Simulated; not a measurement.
# SiGeN (quartet): PBE, r2SCAN, PBE0, B3LYP over vertical spin and charge gaps and displaced geometries, cc-pVDZ

How well do these functionals follow the top wave-function level for SiGeN (quartet) over vertical spin and charge gaps and displaced geometries?

Computed with an electronic-structure code, Gaussian basis. Level: cc-pVDZ, all electrons in the functionals.

The runs, in order: PBE, r2SCAN, PBE0, B3LYP, at charge 0, quartet; charge 0, doublet; charge 0, sextet; charge 1, triplet; charge 1, quintet; displaced geometry v1; displaced geometry v2.

41 further runs of the same task are left out: 10 for a known fault of the program, 16 that didn't finish, 15 set aside as unsound or not needed. Runs told in other sessions of the task aren't counted.

## (1) The system

The geometry is a PBE0/def2-TZVP stationary point (not a proven minimum). No spin-orbit coupling is included. The filled d shell of Ge may be among the frozen orbitals whatever the setting's name suggests.

3 atoms, charge 0, spin multiplicity 4.

Atoms are counted from 1 here; the program's logs count them from 0.

Bond lengths: Ge1–N2 1.719 Å, N2–Si3 1.644 Å. Angles: Ge1–N2–Si3 180.0°.

As a file:

| atom | x (Å) | y (Å) | z (Å) |
| --- | --- | --- | --- |
| Ge1 | 0.0000 | 0.0000 | 1.6938 |
| N2 | 0.0000 | 0.0000 | -0.0249 |
| Si3 | 0.0000 | 0.0000 | -1.6689 |

No dispersion term is added. B3LYP takes the VWN-RPA correlation.

The geometry shown and the zero of energy belong to the point charge 0, quartet. The yardstick, UCCSD(T), and other wave-function levels (R restricted, U unrestricted, valence and pair active spaces) come from earlier runs.

## (2) PBE, charge 0, quartet

in.yaml

```yaml
crystal:
  periodic: [false, false, false]
  atoms:
    - {symbol: Ge, position_ang: [0.000000, 0.000000, 1.693800]}
    - {symbol: N, position_ang: [0.000000, 0.000000, -0.024900]}
    - {symbol: Si, position_ang: [0.000000, 0.000000, -1.668900]}
basis:
  gaussian: {orbitals: cc-pVDZ}
magnetization: {spin_polarized: true, initial_magnetization: 3}
hamiltonian: {xc: {name: PBE}}
output: {orbitals: {seedname: orbitals}}
```

On the command line:

```console
$ dft run in.yaml --threads 1 --pin off --events-out ev --progress --plain --max-ram 2393MiB
```

Output, shortened:

```text
Functional definition: PBE
  name "PBE"
  cite "Perdew, Burke & Ernzerhof, Phys. Rev. Lett. 77, 3865 (1996) doi:10.1103/PhysRevLett.77.3865"
  parent pbe
[...]
650 factors; integrals over basis functions are off by at most 6.5e-4 eV
[...]
mean field -65866.87862268 eV, -2420.5631432098 hartree, gradient 2.6e-5 eV, S^2 3.775185; 10 other end points of the search recorded, 0 dependent functions left out
reference -65866.87865323 eV, -2420.5631443322 hartree; 28, 25 occupied and 31, 34 virtual orbitals, 650 factors
Total energy: -65866.87865323 eV, -2420.5631443322 hartree
```

It took 13 s on 1 thread of Arm Neoverse V1, shared host.

From the report: ⟨S²⟩ of the determinant 3.775 (pure quartet: 3.75).

## (3) PBE, charge 0, doublet

in.yaml, as its differences from that of step 2:

```diff
@@ -8,3 +8,3 @@
   gaussian: {orbitals: cc-pVDZ}
-magnetization: {spin_polarized: true, initial_magnetization: 3}
+magnetization: {spin_polarized: true, initial_magnetization: 1}
 hamiltonian: {xc: {name: PBE}}
```

The command is unchanged.

Output, shortened:

```text
Functional definition: PBE
  name "PBE"
  cite "Perdew, Burke & Ernzerhof, Phys. Rev. Lett. 77, 3865 (1996) doi:10.1103/PhysRevLett.77.3865"
  parent pbe
[...]
650 factors; integrals over basis functions are off by at most 6.5e-4 eV
[...]
mean field -65869.61687547 eV, -2420.6637721438 hartree, gradient 5.8e-5 eV, S^2 0.759879; 3 other end points of the search recorded, 0 dependent functions left out
reference -65869.61690427 eV, -2420.6637732020 hartree; 27, 26 occupied and 32, 33 virtual orbitals, 650 factors
Total energy: -65869.61690427 eV, -2420.6637732020 hartree
```

Run time: 7 s. Hardware: 1 thread of Arm Neoverse V1, shared host.

From the report: ⟨S²⟩ of the determinant 0.760 (pure doublet: 0.75).

From charge 0, quartet: -63.1 kcal/mol.

## (4) PBE, charge 0, sextet

in.yaml, as its differences from that of step 3:

```diff
@@ -8,3 +8,3 @@
   gaussian: {orbitals: cc-pVDZ}
-magnetization: {spin_polarized: true, initial_magnetization: 1}
+magnetization: {spin_polarized: true, initial_magnetization: 5}
 hamiltonian: {xc: {name: PBE}}
```

The command is unchanged.

Output, shortened:

```text
Functional definition: PBE
  name "PBE"
  cite "Perdew, Burke & Ernzerhof, Phys. Rev. Lett. 77, 3865 (1996) doi:10.1103/PhysRevLett.77.3865"
  parent pbe
[...]
650 factors; integrals over basis functions are off by at most 6.5e-4 eV
[...]
mean field -65862.16705300 eV, -2420.3899962177 hartree, gradient 9.2e-6 eV, S^2 8.754863; 12 other end points of the search recorded, 0 dependent functions left out
reference -65862.16708378 eV, -2420.3899973487 hartree; 29, 24 occupied and 30, 35 virtual orbitals, 650 factors
Total energy: -65862.16708378 eV, -2420.3899973487 hartree
```

It took 16 s on 1 thread of Arm Neoverse V1, shared host.

From the report: ⟨S²⟩ of the determinant 8.755 (pure sextet: 8.75).

From charge 0, quartet: +108.7 kcal/mol.

## (5) PBE, charge 1, triplet

in.yaml, as its differences from that of step 4:

```diff
@@ -8,3 +8,4 @@
   gaussian: {orbitals: cc-pVDZ}
-magnetization: {spin_polarized: true, initial_magnetization: 5}
+total_charge: 1
+magnetization: {spin_polarized: true, initial_magnetization: 2}
 hamiltonian: {xc: {name: PBE}}
```

Launched as before.

Output, shortened:

```text
Functional definition: PBE
  name "PBE"
  cite "Perdew, Burke & Ernzerhof, Phys. Rev. Lett. 77, 3865 (1996) doi:10.1103/PhysRevLett.77.3865"
  parent pbe
[...]
650 factors; integrals over basis functions are off by at most 6.5e-4 eV
[...]
mean field -65860.11100061 eV, -2420.3144376859 hartree, gradient 6.9e-5 eV, S^2 2.011593; 10 other end points of the search recorded, 0 dependent functions left out
reference -65860.11103140 eV, -2420.3144388173 hartree; 27, 25 occupied and 32, 34 virtual orbitals, 650 factors
Total energy: -65860.11103140 eV, -2420.3144388173 hartree
```

It took 13 s on 1 thread of Arm Neoverse V1, shared host.

From the report: ⟨S²⟩ of the determinant 2.012 (pure triplet: 2.00).

From charge 0, quartet: +156.1 kcal/mol.

## (6) PBE, charge 1, quintet

in.yaml, as its differences from that of step 5:

```diff
@@ -9,3 +9,3 @@
 total_charge: 1
-magnetization: {spin_polarized: true, initial_magnetization: 2}
+magnetization: {spin_polarized: true, initial_magnetization: 4}
 hamiltonian: {xc: {name: PBE}}
```

Launched as before.

Output, shortened:

```text
Functional definition: PBE
  name "PBE"
  cite "Perdew, Burke & Ernzerhof, Phys. Rev. Lett. 77, 3865 (1996) doi:10.1103/PhysRevLett.77.3865"
  parent pbe
[...]
650 factors; integrals over basis functions are off by at most 6.5e-4 eV
[...]
mean field -65856.21743298 eV, -2420.1713517146 hartree, gradient 1.3e-6 eV, S^2 6.003717; 13 other end points of the search recorded, 0 dependent functions left out
reference -65856.21746588 eV, -2420.1713529234 hartree; 28, 24 occupied and 31, 35 virtual orbitals, 650 factors
Total energy: -65856.21746588 eV, -2420.1713529234 hartree
```

It took 18 s on 1 thread of Arm Neoverse V1, shared host.

From the report: ⟨S²⟩ of the determinant 6.004 (pure quintet: 6.00).

From charge 0, quartet: +245.9 kcal/mol.

## (7) PBE, displaced geometry v1

in.yaml

```yaml
crystal:
  periodic: [false, false, false]
  atoms:
    - {symbol: Ge, position_ang: [-0.015433, -0.009008, 1.715440]}
    - {symbol: N, position_ang: [-0.016266, -0.025151, -0.014413]}
    - {symbol: Si, position_ang: [0.031698, 0.034159, -1.701027]}
basis:
  gaussian: {orbitals: cc-pVDZ}
magnetization: {spin_polarized: true, initial_magnetization: 3}
hamiltonian: {xc: {name: PBE}}
output: {orbitals: {seedname: orbitals}}
```

Same command.

Output, shortened:

```text
Functional definition: PBE
  name "PBE"
  cite "Perdew, Burke & Ernzerhof, Phys. Rev. Lett. 77, 3865 (1996) doi:10.1103/PhysRevLett.77.3865"
  parent pbe
[...]
650 factors; integrals over basis functions are off by at most 6.1e-4 eV
[...]
mean field -65866.90802022 eV, -2420.5642235494 hartree, gradient 4.3e-5 eV, S^2 3.777180; 12 other end points of the search recorded, 0 dependent functions left out
reference -65866.90805051 eV, -2420.5642246624 hartree; 28, 25 occupied and 31, 34 virtual orbitals, 650 factors
Total energy: -65866.90805051 eV, -2420.5642246624 hartree
```

Wall time 16 s (1 thread of Arm Neoverse V1, shared host).

From the report: ⟨S²⟩ of the determinant 3.777 (pure quartet: 3.75).

From charge 0, quartet: -0.7 kcal/mol.

## (8) PBE, displaced geometry v2

in.yaml

```yaml
crystal:
  periodic: [false, false, false]
  atoms:
    - {symbol: Ge, position_ang: [0.084376, 0.005225, 1.688798]}
    - {symbol: N, position_ang: [-0.080498, 0.013599, -0.018309]}
    - {symbol: Si, position_ang: [-0.003878, -0.018825, -1.670489]}
basis:
  gaussian: {orbitals: cc-pVDZ}
magnetization: {spin_polarized: true, initial_magnetization: 3}
hamiltonian: {xc: {name: PBE}}
output: {orbitals: {seedname: orbitals}}
```

The command is unchanged.

Output, shortened:

```text
Functional definition: PBE
  name "PBE"
  cite "Perdew, Burke & Ernzerhof, Phys. Rev. Lett. 77, 3865 (1996) doi:10.1103/PhysRevLett.77.3865"
  parent pbe
[...]
650 factors; integrals over basis functions are off by at most 6.3e-4 eV
[...]
mean field -65866.86485034 eV, -2420.5626370856 hartree, gradient 4.9e-5 eV, S^2 3.775189; 10 other end points of the search recorded, 0 dependent functions left out
reference -65866.86488054 eV, -2420.5626381952 hartree; 28, 25 occupied and 31, 34 virtual orbitals, 650 factors
Total energy: -65866.86488054 eV, -2420.5626381952 hartree
```

Wall time 16 s (1 thread of Arm Neoverse V1, shared host).

From the report: ⟨S²⟩ of the determinant 3.775 (pure quartet: 3.75).

From charge 0, quartet: +0.3 kcal/mol.

## (9) r2SCAN, charge 0, quartet

in.yaml

```yaml
crystal:
  periodic: [false, false, false]
  atoms:
    - {symbol: Ge, position_ang: [0.000000, 0.000000, 1.693800]}
    - {symbol: N, position_ang: [0.000000, 0.000000, -0.024900]}
    - {symbol: Si, position_ang: [0.000000, 0.000000, -1.668900]}
basis:
  gaussian: {orbitals: cc-pVDZ}
magnetization: {spin_polarized: true, initial_magnetization: 3}
hamiltonian: {xc: {name: r2SCAN}}
```

Same command.

Output, shortened:

```text
Functional definition: r2SCAN
  name "r2SCAN"
  cite "Furness, Kaplan, Ning, Perdew & Sun, J. Phys. Chem. Lett. 11, 8208 (2020) doi:10.1021/acs.jpclett.0c02405"
  cite "Furness, Kaplan, Ning, Perdew & Sun, J. Phys. Chem. Lett. 11, 9248 (2020) doi:10.1021/acs.jpclett.0c03077"
  parent r2scan
[...]
650 factors; integrals over basis functions are off by at most 6.5e-4 eV
[...]
mean field -65879.11794673 eV, -2421.0129300724 hartree, gradient 1.5e-5 eV, S^2 3.804726; 5 other end points of the search recorded, 0 dependent functions left out
reference -65879.11795696 eV, -2421.0129304483 hartree; 28, 25 occupied and 31, 34 virtual orbitals, 650 factors
Total energy: -65879.11795696 eV, -2421.0129304483 hartree
```

It took 17 s on 1 thread of Arm Neoverse V1, shared host.

From the report: ⟨S²⟩ of the determinant 3.805 (pure quartet: 3.75).

## (10) r2SCAN, charge 0, doublet

in.yaml, as its differences from that of step 9:

```diff
@@ -8,3 +8,3 @@
   gaussian: {orbitals: cc-pVDZ}
-magnetization: {spin_polarized: true, initial_magnetization: 3}
+magnetization: {spin_polarized: true, initial_magnetization: 1}
 hamiltonian: {xc: {name: r2SCAN}}
```

Launched as before.

Output, shortened:

```text
Functional definition: r2SCAN
  name "r2SCAN"
  cite "Furness, Kaplan, Ning, Perdew & Sun, J. Phys. Chem. Lett. 11, 8208 (2020) doi:10.1021/acs.jpclett.0c02405"
  cite "Furness, Kaplan, Ning, Perdew & Sun, J. Phys. Chem. Lett. 11, 9248 (2020) doi:10.1021/acs.jpclett.0c03077"
  parent r2scan
[...]
650 factors; integrals over basis functions are off by at most 6.5e-4 eV
[...]
mean field -65881.80616921 eV, -2421.1117204262 hartree, gradient 2.0e-5 eV, S^2 0.774968; 1 other end points of the search recorded, 0 dependent functions left out
reference -65881.80617911 eV, -2421.1117207902 hartree; 27, 26 occupied and 32, 33 virtual orbitals, 650 factors
Total energy: -65881.80617911 eV, -2421.1117207902 hartree
```

Run time: 11 s. Hardware: 1 thread of Arm Neoverse V1, shared host.

From the report: ⟨S²⟩ of the determinant 0.775 (pure doublet: 0.75).

From charge 0, quartet: -62.0 kcal/mol.

## (11) r2SCAN, charge 0, sextet

in.yaml, as its differences from that of step 10:

```diff
@@ -8,3 +8,4 @@
   gaussian: {orbitals: cc-pVDZ}
-magnetization: {spin_polarized: true, initial_magnetization: 1}
+magnetization: {spin_polarized: true, initial_magnetization: 5}
 hamiltonian: {xc: {name: r2SCAN}}
+output: {forces: true}
```

The command is unchanged.

Output:

```text
Functional definition: r2SCAN
  name "r2SCAN"
  cite "Furness, Kaplan, Ning, Perdew & Sun, J. Phys. Chem. Lett. 11, 8208 (2020) doi:10.1021/acs.jpclett.0c02405"
  cite "Furness, Kaplan, Ning, Perdew & Sun, J. Phys. Chem. Lett. 11, 9248 (2020) doi:10.1021/acs.jpclett.0c03077"
  parent r2scan
  parameter k0 = 0.174
  parameter k1 = 0.065
  parameter a1 = 4.9479
  exchange = r2scan_x(k0 = k0, k1 = k1, a1 = a1)
  correlation = r2scan_c
650 factors; integrals over basis functions are off by at most 6.5e-4 eV
mean field evaluation 1: about -65863.5467 eV, gradient 4.8e1 eV
mean field evaluation 2: about -65778.5779 eV, gradient 1.0e2 eV
mean field evaluation 4: about -65868.8985 eV, gradient 2.4e1 eV
mean field evaluation 8: about -65874.6833 eV, gradient 1.1e0 eV
mean field evaluation 16: about -65874.7011 eV, gradient 2.0e-3 eV
mean field evaluation 32: about -65874.1839 eV, gradient 2.8e0 eV
mean field evaluation 64: about -65874.3929 eV, gradient 1.8e0 eV
mean field evaluation 96: about -65874.5437 eV, gradient 1.0e0 eV
mean field -65874.70113430 eV, -2420.8506152095 hartree, gradient 8.9e-6 eV, S^2 8.761920; 12 other end points of the search recorded, 0 dependent functions left out
the calculation of the forces begins
reference -65874.70114459 eV, -2420.8506155875 hartree; 29, 24 occupied and 30, 35 virtual orbitals, 650 factors
Total energy: -65874.70114459 eV, -2420.8506155875 hartree
Atom 0 at     0.000000     0.000000     1.693800 Å, force     0.000000     0.000000     5.248950 eV/Å
Atom 1 at     0.000000     0.000000    -0.024900 Å, force    -0.000000    -0.000000    -0.176972 eV/Å
Atom 2 at     0.000000     0.000000    -1.668900 Å, force     0.000000     0.000000    -5.071977 eV/Å
Dipole moment:    -0.000000     0.000000    -0.229588 e Å
```

It took 41 s on 1 thread of Arm Neoverse V1, shared host.

From the report: ⟨S²⟩ of the determinant 8.762 (pure sextet: 8.75).

From charge 0, quartet: +101.9 kcal/mol.

## (12) r2SCAN, charge 1, triplet

in.yaml, as its differences from that of step 11:

```diff
@@ -8,3 +8,4 @@
   gaussian: {orbitals: cc-pVDZ}
-magnetization: {spin_polarized: true, initial_magnetization: 5}
+total_charge: 1
+magnetization: {spin_polarized: true, initial_magnetization: 2}
 hamiltonian: {xc: {name: r2SCAN}}
```

Same command.

Output:

```text
Functional definition: r2SCAN
  name "r2SCAN"
  cite "Furness, Kaplan, Ning, Perdew & Sun, J. Phys. Chem. Lett. 11, 8208 (2020) doi:10.1021/acs.jpclett.0c02405"
  cite "Furness, Kaplan, Ning, Perdew & Sun, J. Phys. Chem. Lett. 11, 9248 (2020) doi:10.1021/acs.jpclett.0c03077"
  parent r2scan
  parameter k0 = 0.174
  parameter k1 = 0.065
  parameter a1 = 4.9479
  exchange = r2scan_x(k0 = k0, k1 = k1, a1 = a1)
  correlation = r2scan_c
650 factors; integrals over basis functions are off by at most 6.5e-4 eV
mean field evaluation 1: about -65844.8028 eV, gradient 7.6e1 eV
mean field evaluation 2: about -65703.7375 eV, gradient 1.2e2 eV
mean field evaluation 4: about -65822.1491 eV, gradient 5.9e1 eV
mean field evaluation 8: about -65872.1730 eV, gradient 4.5e-1 eV
mean field evaluation 16: about -65872.1773 eV, gradient 3.2e-3 eV
mean field evaluation 32: about -65868.9841 eV, gradient 1.7e1 eV
mean field evaluation 64: about -65869.4528 eV, gradient 1.6e1 eV
mean field evaluation 96: about -65872.1773 eV, gradient 3.2e-5 eV
mean field -65872.17729114 eV, -2420.7578656839 hartree, gradient 3.2e-5 eV, S^2 2.024255; 11 other end points of the search recorded, 0 dependent functions left out
the calculation of the forces begins
reference -65872.17730224 eV, -2420.7578660920 hartree; 27, 25 occupied and 32, 34 virtual orbitals, 650 factors
Total energy: -65872.17730224 eV, -2420.7578660920 hartree
Atom 0 at     0.000000     0.000000     1.693800 Å, force    -0.000000     0.000000     1.021460 eV/Å
Atom 1 at     0.000000     0.000000    -0.024900 Å, force    -0.000000    -0.000000    -0.954562 eV/Å
Atom 2 at     0.000000     0.000000    -1.668900 Å, force     0.000000     0.000000    -0.066897 eV/Å
Dipole moment:    -0.000000     0.000000    -0.666525 e Å
```

Wall time 35 s (1 thread of Arm Neoverse V1, shared host).

From the report: ⟨S²⟩ of the determinant 2.024 (pure triplet: 2.00).

From charge 0, quartet: +160.1 kcal/mol.

(Part 1 of 3 ends here.)
